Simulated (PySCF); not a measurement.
**C₆H₁₈SSi₂: geometry, NMR shifts and core binding energies**

Aim: predict the NMR shifts and core binding energies of C₆H₁₈SSi₂ (`C[Si](C)(C)S[Si](C)(C)C`).

Computed with PySCF 2.14.0, with density-fitted response routines of our own, on a single molecule in the gas phase. Atoms count from 0, in the outputs and in this text.

**The experiment to reproduce.**

U. Herzog, Habilitationsschrift, TU Bergakademie Freiberg, 2002/2003 reports, for a solution: ²⁹Si shift of Si1, Si5 against TMS 14.65 ppm.

The results are compared with them further down.

## 1. The starting structure

27 atoms, charge 0, multiplicity 1; geometry from: GFN2-xTB.

Bonds of the start (Å): C0–Si1 1.91, Si1–C2 1.91, Si1–C3 1.90, Si1–S4 2.18, S4–Si5 2.18, Si5–C6 1.90, Si5–C7 1.91, Si5–C8 1.91, C0–H9 1.09, C0–H10 1.09, C0–H11 1.09, C2–H12 1.09, C2–H13 1.09, C2–H14 1.09, C3–H15 1.09, C3–H16 1.09, C3–H17 1.09, C6–H18 1.09, C6–H19 1.09, C6–H20 1.09, C7–H21 1.09, C7–H22 1.09, C7–H23 1.09, C8–H24 1.09, C8–H25 1.09, C8–H26 1.09.

## 2. Relaxing the molecule at PBE0-D3(BJ)/def2-SVP

The job: settings as JSON, then the geometry in Å.

```
{"job": {"xc": "PBE0", "basis": "def2-SVP", "d3": "d3bj", "grid": 1, "kind": "geom"}, "charge": 0, "multiplicity": 1}
C      1.665064    -0.525940    -1.524053
Si     1.750018    -0.149034     0.342639
C      2.104978     1.701736     0.630087
C      3.087244    -1.217325     1.169847
S     -0.086704    -0.711956     1.364937
Si    -1.781384    -0.101714     0.144443
C     -3.261843    -0.181765     1.334317
C     -2.021482    -1.328745    -1.294440
C     -1.564084     1.669521    -0.525655
H      1.362852    -1.553448    -1.703082
H      2.637254    -0.383631    -1.985910
H      0.960589     0.121808    -2.037076
H      1.358715     2.336648     0.162614
H      3.074209     1.978185     0.225914
H      2.111594     1.931148     1.691571
H      4.079093    -0.944517     0.822897
H      2.936631    -2.271058     0.957259
H      3.063953    -1.097206     2.248167
H     -4.190110     0.053208     0.822678
H     -3.358282    -1.173506     1.764394
H     -3.146157     0.518074     2.155902
H     -1.223088    -1.258681    -2.026462
H     -2.958432    -1.141217    -1.810182
H     -2.043340    -2.351307    -0.929283
H     -0.782375     1.726935    -1.276914
H     -1.310061     2.362167     0.271043
H     -2.484746     2.018046    -0.983488
```

Standard output:

```text
step   0  E = -1215.65656964  max force = 0.016955
step   1  E = -1215.66108412  max force = 0.002983
step   2  E = -1215.66128030  max force = 0.001321
step   3  E = -1215.66136401  max force = 0.000709
step   4  E = -1215.66139235  max force = 0.000689
step   5  E = -1215.66142725  max force = 0.000602
step   6  E = -1215.66144651  max force = 0.000594
step   7  E = -1215.66145938  max force = 0.000504
step   8  E = -1215.66146359  max force = 0.000315
optimisation converged
```

Wall time 4.7 min (1 thread, shared host).

Along the way:

| step | energy from step 0 (eV) | largest force component (eV/Å) |
| --- | --- | --- |
| 0 | 0.0000 | 0.8719 |
| 1 | -0.1228 | 0.1534 |
| 2 | -0.1282 | 0.0679 |
| 3 | -0.1305 | 0.0365 |
| 4 | -0.1312 | 0.0354 |
| 5 | -0.1322 | 0.0310 |
| 6 | -0.1327 | 0.0305 |
| 7 | -0.1331 | 0.0259 |
| 8 | -0.1332 | 0.0162 |

Close pairs (by a distance rule), those that changed most:

| bond | before (Å) | after (Å) | change (Å) |
| --- | --- | --- | --- |
| Si1–C2 | 1.906 | 1.878 | -0.028 |
| Si5–C7 | 1.906 | 1.879 | -0.028 |
| Si5–C8 | 1.906 | 1.880 | -0.026 |
| C0–Si1 | 1.906 | 1.880 | -0.026 |
| Si1–C3 | 1.901 | 1.876 | -0.025 |
| Si5–C6 | 1.901 | 1.876 | -0.025 |
| C8–H26 | 1.086 | 1.103 | +0.017 |
| C0–H10 | 1.086 | 1.102 | +0.017 |

The final coordinates are the input of the step that follows.

| at the end point | value |
| --- | --- |
| point group (found at 0.08 Å tolerance) | C2 |
| rotational constants (GHz, main isotopes) | 1.478, 0.595, 0.582 |
| dipole moment (D) | 1.81 |

## 3. Shielding tensors: PBE0/pcSseg-1

The job: settings as JSON, then the geometry in Å.

```
{"job": {"kind": "nmr", "xc": "PBE0", "basis": "pcSseg-1"}, "charge": 0, "multiplicity": 1}
C      1.692255    -0.400057    -1.494568
Si     1.722573    -0.003313     0.342743
C      1.886867     1.848868     0.609102
C      3.162291    -0.883125     1.162174
S     -0.018603    -0.772896     1.369216
Si    -1.731957    -0.273019     0.147008
C     -3.195430    -0.448297     1.307870
C     -1.899706    -1.490591    -1.273605
C     -1.654315     1.487215    -0.508153
H      1.576755    -1.482238    -1.658881
H      2.640260    -0.081463    -1.958354
H      0.874521     0.116234    -2.019620
H      1.060655     2.407044     0.145137
H      2.832546     2.216216     0.177445
H      1.887258     2.079052     1.685587
H      4.118426    -0.533503     0.739662
H      3.095870    -1.971755     1.014450
H      3.176324    -0.687348     2.245501
H     -4.138006    -0.252833     0.770860
H     -3.246640    -1.464063     1.729211
H     -3.119963     0.263031     2.144457
H     -1.059256    -1.414393    -1.979033
H     -2.832705    -1.307396    -1.831660
H     -1.924500    -2.521696    -0.889006
H     -0.826173     1.636183    -1.217164
H     -1.536484     2.207527     0.315662
H     -2.592452     1.722989    -1.037193
```

Method: GIAO PBE0/pcSseg-1 NMR shielding, non-relativistic, gas phase.

Standard output:

```text
coarse grid: 22552 points
cycle   1  E = -1215.8584192916  dE =  3.005e-01  |g| = 7.019e-01  |ddm| = 4.501e+00
cycle   2  E = -1215.8466872209  dE =  1.173e-02  |g| = 7.389e-01  |ddm| = 1.223e+00
cycle   3  E = -1215.9860885291  dE = -1.394e-01  |g| = 3.097e-02  |ddm| = 6.223e-01
cycle   4  E = -1215.9862275546  dE = -1.390e-04  |g| = 2.490e-02  |ddm| = 8.313e-02
cycle   5  E = -1215.9863997593  dE = -1.722e-04  |g| = 1.898e-03  |ddm| = 3.604e-02
cycle   6  E = -1215.9864001692  dE = -4.099e-07  |g| = 9.114e-04  |ddm| = 3.386e-03
final grid: 199544 points
cycle   7  E = -1216.0408768039  dE = -4.536e-05  |g| = 1.150e-02  |ddm| = 3.572e-02
cycle   8  E = -1216.0408617353  dE =  1.507e-05  |g| = 1.375e-02  |ddm| = 2.314e-02
cycle   9  E = -1216.0409107203  dE = -4.898e-05  |g| = 6.630e-04  |ddm| = 1.357e-02
cycle  10  E = -1216.0409108413  dE = -1.210e-07  |g| = 2.433e-04  |ddm| = 1.469e-03
cycle  11  E = -1216.0409108565  dE = -1.521e-08  |g| = 4.805e-05  |ddm| = 3.708e-04
cycle  12  E = -1216.0409108569  dE = -4.270e-10  |g| = 1.783e-05  |ddm| = 6.342e-05
converged SCF energy = -1216.0409108569

GIAO shielding tensors (ppm)
atom      isotropic    diamagn.    paramagn.     s11        s22        s33       span
  0 C      179.798     258.789     -78.991    173.489    180.561    185.345     11.856
  1 Si     332.011     883.106    -551.096    310.815    335.948    349.268     38.453
  2 C      178.947     257.259     -78.313    170.786    177.304    188.751     17.965
  3 C      180.696     255.291     -74.595    172.687    178.820    190.582     17.895
  4 S      720.977    1065.860    -344.883    690.490    695.421    777.019     86.529
  5 Si     332.024     883.107    -551.083    311.231    335.892    348.948     37.718
  6 C      180.642     255.291     -74.649    172.582    178.804    190.540     17.957
  7 C      178.898     257.205     -78.307    170.635    177.182    188.876     18.240
  8 C      179.757     258.811     -79.053    173.704    180.624    184.944     11.240
  9 H       31.004      33.761      -2.757     27.246     29.201     36.566      9.320
 10 H       31.105      31.265      -0.159     26.557     28.077     38.682     12.126
 11 H       30.924      36.124      -5.199     26.548     30.539     35.686      9.138
 12 H       30.906      35.049      -4.143     25.498     30.865     36.356     10.858
 13 H       31.209      30.616       0.593     26.747     28.052     38.828     12.081
 14 H       30.972      32.093      -1.122     27.363     28.318     37.234      9.871
 15 H       31.248      29.151       2.097     26.676     28.291     38.778     12.103
 16 H       30.900      31.252      -0.353     26.344     29.144     37.212     10.868
 17 H       30.871      30.656       0.215     26.419     28.898     37.296     10.877
 18 H       31.248      29.158       2.089     26.676     28.294     38.774     12.098
 19 H       30.868      30.615       0.253     26.410     28.860     37.334     10.923
 20 H       30.901      31.306      -0.405     26.356     29.178     37.168     10.812
 21 H       30.912      34.968      -4.056     25.556     30.882     36.299     10.743
 22 H       31.204      30.562       0.642     26.731     28.031     38.849     12.117
 23 H       30.959      32.027      -1.068     27.312     28.339     37.227      9.916
 24 H       30.923      36.129      -5.206     26.569     30.512     35.689      9.120
 25 H       31.006      33.852      -2.846     27.224     29.265     36.530      9.307
 26 H       31.104      31.291      -0.188     26.558     28.105     38.648     12.089
```

Run time: 66 s. Hardware: 1 thread, shared host.

Shifts follow as δ = σ(reference) − σ, with reference shieldings (ppm) from runs at the same level and on the same kind of geometry: ¹H TMS 31.27, ¹³C TMS 184.4, ²⁹Si TMS 352.0, ³³S CS2 496. The references are single molecules in the gas phase. Atoms listed in one row are averaged.

| atoms | environment | σ (ppm) | δ (ppm) | δ scaled to CDCl3 | measured |
| --- | --- | --- | --- | --- | --- |
| C0, C2, C3, C6, C7, C8 | methyl carbon bonded to Si | 179.8 | 4.6 | 4.0 | – |
| H9, H10, H11, H12, H13 and 13 more | hydrogen on a methyl carbon bonded to Si | 31.01 | 0.25 | 0.46 | – |
| Si1, Si5 | silicon bonded to 3 C, S | 332.0 | 20.0 | – | 14.7 |
| S4 | sulfur bonded to 2 Si | 721 | -225 | – | – |

The scaled column applies a straight-line fit of computed shieldings to shifts measured in CDCl3, with any fitted terms for Cl, Br or S neighbours (root-mean-square error 0.21 ppm for H, 2.0 ppm for C).

Measured data from: solution; U. Herzog, Habilitationsschrift, TU Bergakademie Freiberg, 2002/2003, against TMS.

The run also stored atomic charges by several schemes (e):

| atoms | Mulliken | IAO | Hirshfeld | ESP fit |
| --- | --- | --- | --- | --- |
| C0, C2, C3, C6, C7, C8 | -0.61 | -0.72 | -0.22 | -0.76 |
| Si1, Si5 | 0.80 | 1.02 | 0.38 | 1.03 |
| S4 | -0.55 | -0.48 | -0.20 | -0.61 |

Mayer bond orders: C0–Si1 0.96, Si1–C2 0.98, Si1–C3 0.98, Si1–S4 0.98, S4–Si5 0.98, Si5–C6 0.98, Si5–C7 0.98, Si5–C8 0.96.

## 4. Nuclear shieldings: CAM-B3LYP/pcSseg-1

The job, as its differences from that of step 3:

```diff
@@ -1,2 +1,2 @@
-{"job": {"kind": "nmr", "xc": "PBE0", "basis": "pcSseg-1"}, "charge": 0, "multiplicity": 1}
+{"job": {"kind": "nmr", "xc": "CAM-B3LYP", "basis": "pcSseg-1", "pop": false}, "charge": 0, "multiplicity": 1}
 C      1.692255    -0.400057    -1.494568
```

Level: GIAO CAM-B3LYP/pcSseg-1 NMR shielding, non-relativistic, gas phase.

Standard output:

```text
coarse grid: 22552 points
cycle   1  E = -1216.4368488670  dE =  4.763e-01  |g| = 5.891e-01  |ddm| = 4.434e+00
cycle   2  E = -1216.4752038610  dE = -3.835e-02  |g| = 4.770e-01  |ddm| = 9.470e-01
cycle   3  E = -1216.5290201945  dE = -5.382e-02  |g| = 2.565e-02  |ddm| = 4.086e-01
cycle   4  E = -1216.5292001122  dE = -1.799e-04  |g| = 1.408e-02  |ddm| = 5.244e-02
cycle   5  E = -1216.5292560468  dE = -5.593e-05  |g| = 3.768e-03  |ddm| = 2.136e-02
cycle   6  E = -1216.5292589621  dE = -2.915e-06  |g| = 3.179e-04  |ddm| = 4.324e-03
final grid: 199544 points
cycle   7  E = -1216.5954133024  dE = -3.257e-05  |g| = 5.028e-03  |ddm| = 1.834e-02
cycle   8  E = -1216.5954145832  dE = -1.281e-06  |g| = 4.540e-03  |ddm| = 7.330e-03
cycle   9  E = -1216.5954196337  dE = -5.051e-06  |g| = 2.579e-04  |ddm| = 3.383e-03
cycle  10  E = -1216.5954196469  dE = -1.317e-08  |g| = 1.225e-04  |ddm| = 5.129e-04
cycle  11  E = -1216.5954196506  dE = -3.688e-09  |g| = 2.369e-05  |ddm| = 2.009e-04
cycle  12  E = -1216.5954196507  dE = -1.182e-10  |g| = 4.628e-06  |ddm| = 3.326e-05
converged SCF energy = -1216.5954196507

GIAO shielding tensors (ppm)
atom      isotropic    diamagn.    paramagn.     s11        s22        s33       span
  0 C      177.899     258.039     -80.140    171.581    178.715    183.401     11.820
  1 Si     322.796     882.814    -560.018    302.246    326.971    339.171     36.924
  2 C      177.146     256.412     -79.266    168.803    175.498    187.137     18.334
  3 C      178.892     254.047     -75.156    170.822    176.891    188.962     18.140
  4 S      715.749    1066.493    -350.745    682.577    683.949    780.720     98.144
  5 Si     322.803     882.814    -560.010    302.654    326.953    338.803     36.149
  6 C      178.834     254.049     -75.215    170.710    176.876    188.917     18.207
  7 C      177.093     256.350     -79.257    168.639    175.383    187.256     18.617
  8 C      177.845     258.062     -80.218    171.803    178.738    182.993     11.190
  9 H       31.087      33.924      -2.837     27.383     29.330     36.548      9.165
 10 H       31.183      31.180       0.002     26.729     28.215     38.603     11.874
 11 H       31.017      36.528      -5.510     26.726     30.627     35.699      8.974
 12 H       30.997      35.417      -4.420     25.667     30.956     36.368     10.701
 13 H       31.293      30.515       0.778     26.925     28.191     38.762     11.837
 14 H       31.054      32.133      -1.079     27.504     28.451     37.207      9.703
 15 H       31.327      29.003       2.324     26.841     28.418     38.723     11.881
 16 H       30.992      31.260      -0.268     26.517     29.285     37.173     10.655
 17 H       30.956      30.599       0.357     26.576     29.036     37.256     10.680
 18 H       31.326      29.011       2.316     26.841     28.421     38.717     11.876
 19 H       30.953      30.555       0.398     26.568     28.999     37.293     10.725
 20 H       30.993      31.319      -0.326     26.531     29.318     37.129     10.599
 21 H       31.003      35.336      -4.333     25.725     30.975     36.309     10.585
 22 H       31.288      30.459       0.829     26.910     28.171     38.782     11.872
 23 H       31.042      32.063      -1.022     27.453     28.472     37.201      9.748
 24 H       31.017      36.530      -5.513     26.748     30.601     35.702      8.955
 25 H       31.089      34.020      -2.931     27.361     29.395     36.512      9.151
 26 H       31.181      31.207      -0.026     26.731     28.244     38.568     11.837
```

Run time: 92 s. Hardware: 1 thread, shared host.

Key values: δ C0 4.5, Si1 20.6, S4 -229, H9 0.23 ppm (means over like atoms).

## 5. Core holes by ΔSCF: SCAN, X2C

The job, as its differences from that of step 4:

```diff
@@ -1,2 +1,2 @@
-{"job": {"kind": "nmr", "xc": "CAM-B3LYP", "basis": "pcSseg-1", "pop": false}, "charge": 0, "multiplicity": 1}
+{"job": {"kind": "xps"}, "charge": 0, "multiplicity": 1}
 C      1.692255    -0.400057    -1.494568
```

Method: delta-SCF UKS SCAN, pcX-2 on the ionised atom, pcseg-1 elsewhere, spin-free X2C.

Standard output:

```text
ground state, core basis on atom 0 (C), 259 functions
  cycle   1  E = -1218.54172729  |g| = 9.07e-01
  cycle   2  E = -1218.42063903  |g| = 1.09e+00
  cycle   3  E = -1218.76418293  |g| = 4.24e-02
  cycle   4  E = -1218.76432497  |g| = 3.61e-02
  cycle   5  E = -1218.76470545  |g| = 7.31e-03
  cycle   6  E = -1218.76472026  |g| = 3.65e-03
  cycle   7  E = -1218.76472410  |g| = 8.66e-04
  cycle   8  E = -1218.76472334  |g| = 1.48e-04
  E(ground) = -1218.85719927 Eh
hole in C 1s of atom 0
  cycle   1  E = -1207.53506613  |g| = 1.51e+00
  cycle   2  E = -1206.78402813  |g| = 1.83e+00
  cycle   3  E = -1208.03709334  |g| = 3.75e-01
  cycle   4  E = -1208.07430773  |g| = 2.34e-01
  cycle   5  E = -1208.10948087  |g| = 5.70e-02
  cycle   6  E = -1208.11103918  |g| = 2.00e-02
  cycle   7  E = -1208.11125427  |g| = 5.85e-03
  cycle   8  E = -1208.11127592  |g| = 1.54e-03
  cycle   9  E = -1208.11127756  |g| = 8.76e-04
  cycle  10  E = -1208.11127843  |g| = 4.37e-04
  E(ion) = -1208.20281261 Eh   <S^2> = 0.7672   hole on atom = 1.000   binding energy = 289.921 eV
ground state, core basis on atom 1 (Si), 270 functions
  cycle   1  E = -1218.86425559  |g| = 2.88e-01
  cycle   2  E = -1218.86416194  |g| = 4.61e-02
  cycle   3  E = -1218.86384407  |g| = 5.02e-02
  cycle   4  E = -1218.86449083  |g| = 9.30e-03
  cycle   5  E = -1218.86451552  |g| = 1.46e-03
  cycle   6  E = -1218.86451768  |g| = 1.89e-04
  E(ground) = -1218.91562386 Eh
hole in Si 1s of atom 1
  cycle   1  E = -1149.93753391  |g| = 4.35e+00
  cycle   2  E = -1149.41044399  |g| = 2.44e+00
  cycle   3  E = -1150.04289823  |g| = 1.18e+00
  cycle   4  E = -1150.91564781  |g| = 3.94e-01
  cycle   5  E = -1151.00175267  |g| = 1.43e-01
  cycle   6  E = -1151.01263639  |g| = 5.78e-02
  cycle   7  E = -1151.01465106  |g| = 1.68e-02
  cycle   8  E = -1151.01481191  |g| = 4.65e-03
  cycle   9  E = -1151.01482398  |g| = 1.84e-03
  cycle  10  E = -1151.01482680  |g| = 5.40e-04
  cycle  11  E = -1151.01482792  |g| = 3.28e-04
  E(ion) = -1151.07488400 Eh   <S^2> = 0.7525   hole on atom = 1.000   binding energy = 1846.041 eV
hole in Si 2p of atom 1
  cycle   1  E = -1214.59764747  |g| = 1.25e+00
  cycle   2  E = -1214.03056048  |g| = 1.46e+00
  cycle   3  E = -1214.81423564  |g| = 4.39e-01
  cycle   4  E = -1214.92916792  |g| = 1.38e-01
  cycle   5  E = -1214.93900644  |g| = 6.53e-02
  cycle   6  E = -1214.94178004  |g| = 1.26e-02
  cycle   7  E = -1214.94186093  |g| = 4.99e-03
  cycle   8  E = -1214.94187517  |g| = 1.33e-03
  cycle   9  E = -1214.94187540  |g| = 5.03e-04
  cycle  10  E = -1214.94187592  |g| = 1.46e-04
  E(ion) = -1215.00519599 Eh   <S^2> = 0.7523   hole on atom = 1.003   binding energy = 106.408 eV
  2p3/2 = 106.156 eV   2p1/2 = 106.782 eV
ground state, core basis on atom 4 (S), 270 functions
  cycle   1  E = -1218.91007040  |g| = 4.05e-01
  cycle   2  E = -1218.90982928  |g| = 4.92e-02
  cycle   3  E = -1218.90895669  |g| = 7.35e-02
  cycle   4  E = -1218.91056457  |g| = 6.46e-03
  cycle   5  E = -1218.91057064  |g| = 2.92e-03
  cycle   6  E = -1218.91057504  |g| = 1.70e-04
  E(ground) = -1218.98940136 Eh
hole in S 1s of atom 4
  cycle   1  E = -1126.70960205  |g| = 5.08e+00
  cycle   2  E = -1126.88690994  |g| = 2.23e+00
  cycle   3  E = -1127.28881160  |g| = 1.07e+00
  cycle   4  E = -1127.88892598  |g| = 3.36e-01
  cycle   5  E = -1127.94613649  |g| = 1.02e-01
  cycle   6  E = -1127.95117883  |g| = 3.07e-02
  cycle   7  E = -1127.95155247  |g| = 7.95e-03
  cycle   8  E = -1127.95156794  |g| = 6.44e-03
  cycle   9  E = -1127.95158996  |g| = 4.69e-04
  cycle  10  E = -1127.95158824  |g| = 1.48e-04
  E(ion) = -1128.02059042 Eh   <S^2> = 0.7512   hole on atom = 1.000   binding energy = 2475.387 eV
hole in S 2p of atom 4
  cycle   1  E = -1212.26636400  |g| = 1.53e+00
  cycle   2  E = -1212.06831820  |g| = 1.36e+00
  cycle   3  E = -1212.65964482  |g| = 3.42e-01
  cycle   4  E = -1212.72348901  |g| = 1.23e-01
  cycle   5  E = -1212.73113176  |g| = 4.15e-02
  cycle   6  E = -1212.73199358  |g| = 9.93e-03
  cycle   7  E = -1212.73204586  |g| = 3.10e-03
  cycle   8  E = -1212.73205244  |g| = 1.26e-03
  cycle   9  E = -1212.73204877  |g| = 4.52e-04
  E(ion) = -1212.81673570 Eh   <S^2> = 0.7533   hole on atom = 1.001   binding energy = 167.967 eV
  2p3/2 = 167.655 eV   2p1/2 = 168.889 eV
```

Run time: 2.1 min. Hardware: 1 thread, shared host.

The holes in one table. −ε is the ground-state orbital energy:

| hole | stands for | environment | ΔSCF (eV; 2p as the shell's mean) | −ε (eV) | ⟨S²⟩ |
| --- | --- | --- | --- | --- | --- |
| C1s on C0 | C0, C2, C3, C6, C7, C8 | methyl carbon bonded to Si | 289.92 | 273.2 | 0.767 |
| Si1s on Si1 | Si1, Si5 | silicon bonded to 3 C, S | 1846.04 | 1793.4 | 0.753 |
| Si2p on Si1 | Si1, Si5 | silicon bonded to 3 C, S | 106.36 | 96.1 | 0.752 |
| S1s on S4 | S4 | sulfur bonded to 2 Si | 2475.39 | 2413.9 | 0.751 |
| S2p on S4 | S4 | sulfur bonded to 2 Si | 168.07 | 157.1 | 0.753 |

Each hole run stands for the others of its class of like atoms.

With the spin-orbit splitting: Si1 2p3/2 106.16, 2p1/2 106.78 eV; S4 2p3/2 167.66, 2p1/2 168.89 eV. The table gives each 2p level as the mean over the whole 2p shell (two parts 2p3/2, one part 2p1/2), which differs a little from the single hole in the log.

## 6. Run by run: NMR shifts

Shifts (ppm), means over like atoms, with basis size and wall time:

| run | C0 | H9 | Si1 | S4 | functions | time |
| --- | --- | --- | --- | --- | --- | --- |
| PBE0/pcSseg-1 | 4.6 | 0.25 | 20.0 | -225 | 264 | 66 s |
| CAM-B3LYP/pcSseg-1 | 4.5 | 0.23 | 20.6 | -229 | 264 | 92 s |
| measured | – | – | 14.7 | – | – | – |

Measured: solution; U. Herzog, Habilitationsschrift, TU Bergakademie Freiberg, 2002/2003.

## 7. Summary of results

```
                                                                quantity                 value
                                                             point group                    C2
                                    rotational constants (main isotopes)  1.48, 0.60, 0.58 GHz
 ¹³C shifts against TMS (PBE0/pcSseg-1, means over atoms taken as alike)               4.6 ppm
  ¹H shifts against TMS (PBE0/pcSseg-1, means over atoms taken as alike)              0.25 ppm
²⁹Si shifts against TMS (PBE0/pcSseg-1, means over atoms taken as alike)              20.0 ppm
                                  ³³S shifts against CS2 (PBE0/pcSseg-1)              -225 ppm
                                measured, and computed on the same scale  Si1 δ 14.7, 20.0 ppm
                                        C1s binding energies, SCAN/pcX-2          C0 289.92 eV
                                       Si1s binding energies, SCAN/pcX-2        Si1 1846.04 eV
                                       Si2p binding energies, SCAN/pcX-2         Si1 106.36 eV
                                        S1s binding energies, SCAN/pcX-2         S4 2475.39 eV
                                        S2p binding energies, SCAN/pcX-2          S4 168.07 eV
                                                range of the shift of S4      -229 to -225 ppm
```

**Reading.** The optimisation took 8 steps and gained 0.133 eV; among the close pairs (by a distance rule), Si1–C2 changed most, from 1.906 to 1.878 Å. At PBE0/pcSseg-1: The largest span, 87 ppm, is at S4, where the paramagnetic term is -345 ppm. The one measured ²⁹Si shift is missed by +5.3 ppm (computed less measured, unscaled). Vibration, temperature and solvent are missing from the calculation, and it holds one conformer, so part of the miss against the measured shifts is not the functional's. In ppm, S4 moves most: its shift spreads over 3 ppm, from -229 (CAM-B3LYP/pcSseg-1) to -225 (PBE0/pcSseg-1).
